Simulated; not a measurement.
# Hg: the equilibrium cell, part 2 of 2

The equilibrium cell and energy of Hg in the structure given, which may be a polymorph.

DFT PBEsol, scalar-relativistic, plane waves, PAW. Earlier steps stand in the parts before.

## Step 4: Relaxation repeated from the new cell

The input, input.yaml:

```yaml
crystal:
  lattice:
    - [5.21785571, 0.0, 0.0]
    - [-2.608927855, 4.5187955981, 0.0]
    - [0.0, 0.0, 3.0806412992]
  atoms:
    - { symbol: Hg, position: [0.3333333333, 0.6666666667, 0.5] }
    - { symbol: Hg, position: [0.6666666667, 0.3333333333, 0.5] }
    - { symbol: Hg, position: [0.0, 0.0, 0.0] }
basis:
  ecutwfc: 420
kpoints:
  mp_grid: { grid: [9, 9, 14] }
hamiltonian:
  xc: pbesol
scf:
  occupations: { method: gaussian, width: 0.1 }
output:
  forces: true
  stress: true
  eigenvalues: true
relax:
  adjacent_minimum: "off"
  f_tol: 0.005
  max_steps: 80
  cell: { stress_tol: 0.05 }
```

The program printed, cut to the lines that bear on the results:

```text
Warning: RAYON_NUM_THREADS=2 ignored (pool sized by the plan → 2); use --threads N
[...]
Pseudopotentials: kind: paw
Pseudopotential: Hg, paw, valence charge 20, recommended cutoff 420 eV (normal), Hg.paw
Functional definition: PBEsol
[...]
Crystal: 3 atoms, lattice volume = 72.637 Å³
Basis set: ecut = 420 eV, 1421 PW (Γ), exchange–correlation on 72×72×48 points (8 copies of the dense FFT grid, shifted against one another)
Bands: 36, of which v1, the nominal top of the filled ones, is band 30 counted from 1 (29 counted from 0)
Symmetry: 24 space group operations
Space group: P6/mmm (ITA 191), of the structure as read, at distance tolerance 4.2e-5 Å
k-points: 96 of 1134
[...]
SCF iter   1: F=—  HF=-41004.001607 eV  |F-HF|=—  |Δ(HF+E_count)|=         —  Δρ=3.31e-3  dr2=7.19e-3  ethr=1.77e-3  ⟨swp⟩=6.0  Hψ=12509  notcnv=0  defer=10
[...]
--- Forces (eV/Å), atoms counted from 1 ---
  atom   1  Hg     0.00000000    -0.00000000     0.00000000
  atom   2  Hg    -0.00000000     0.00000000     0.00000000
  atom   3  Hg     0.00000000    -0.00000000     0.00000000
[...]
--- Stress (GPa, compression-positive) ---
        0.043841       0.000000       0.000000
        0.000000       0.043841       0.000000
        0.000000       0.000000      -0.011658
  P = ⅓ Tr σ = 0.0253 GPa (0.253 kbar)
--- Band table (eV; the first three rows and the last of 96) ---
[...]
--- Relaxed structure (1 steps of the walk, 1 accepted, 1 SCFs on fresh bases) ---
  F+E_penalty+E_count = -41004.00078971 eV   max|allowed force component| = 5.243e-17 eV/Å   (the final SCF, on the basis selected at the relaxed cell)
  cell:  # Å, volume = 72.6367 Å³
    - [5.217855709975931, 0.0, 0.0]
    - [-2.6089278549879653, 4.518795598120844, 0.0]
    - [0.0, 0.0, 3.0806412992]
  atoms:
    - { symbol: Hg, position: [0.3333333333333333, 0.6666666666666666, 0.5] }
    - { symbol: Hg, position: [0.6666666666666666, 0.3333333333333333, 0.5] }
    - { symbol: Hg, position: [0.0, 0.0, 0.0] }
```

Run time: 22 s. Hardware: 2 threads of an Arm CPU, shared host; peak memory 0.5 GiB.

Step by step:

| step | energy from step 1 (eV/cell) | largest force component (eV/Å) | pressure (GPa) | volume (Å³) |
| --- | --- | --- | --- | --- |
| 1 | 0.0000 | 0.0000 | 0.03 | 72.64 |
| 2 | 0.0000 | 0.0000 | 0.03 | 72.64 |

Step 1 is the start. Step 2 repeats the geometry before it on a plane-wave basis chosen anew for that cell, so its energy need not be comparable with the rows above.

|  | before | after | change |
| --- | --- | --- | --- |
| a (Å) | 5.218 | 5.218 | 0.0 % |
| b (Å) | 5.218 | 5.218 | 0.0 % |
| c (Å) | 3.081 | 3.081 | 0.0 % |
| volume (Å³/atom) | 24.21 | 24.21 | 0.0 % |
| shortest distance (Å) | 3.013 | 3.013 | 0.0 % |
| space group (0.01 Å) | P6/mmm | P6/mmm | same |

Forces and stress were held to the start's 24 operations: a distortion of lower symmetry was not tested.

## Step 5: Summary of results

The summary covers parts 1 to 2. Changes of volume or cell count from the first structure of part 1.

| quantity | value |
| --- | --- |
| relaxed cell | a = 5.218 Å, b = 5.218 Å, c = 3.081 Å, α = 90.00°, β = 90.00°, γ = 120.00° |
| space group (0.01 Å) | P6/mmm (No. 191) |
| volume | 24.21 Å³/atom |
| energy, smearing taken to zero | -13667.9998 eV/atom |
| gap on the mesh | none (metal) |
| remaining pressure | 0.03 GPa |

In words: The cell shrank by 11.9 % in volume on relaxing. It is a metal on this mesh. Spin-orbit coupling is left out for Hg.
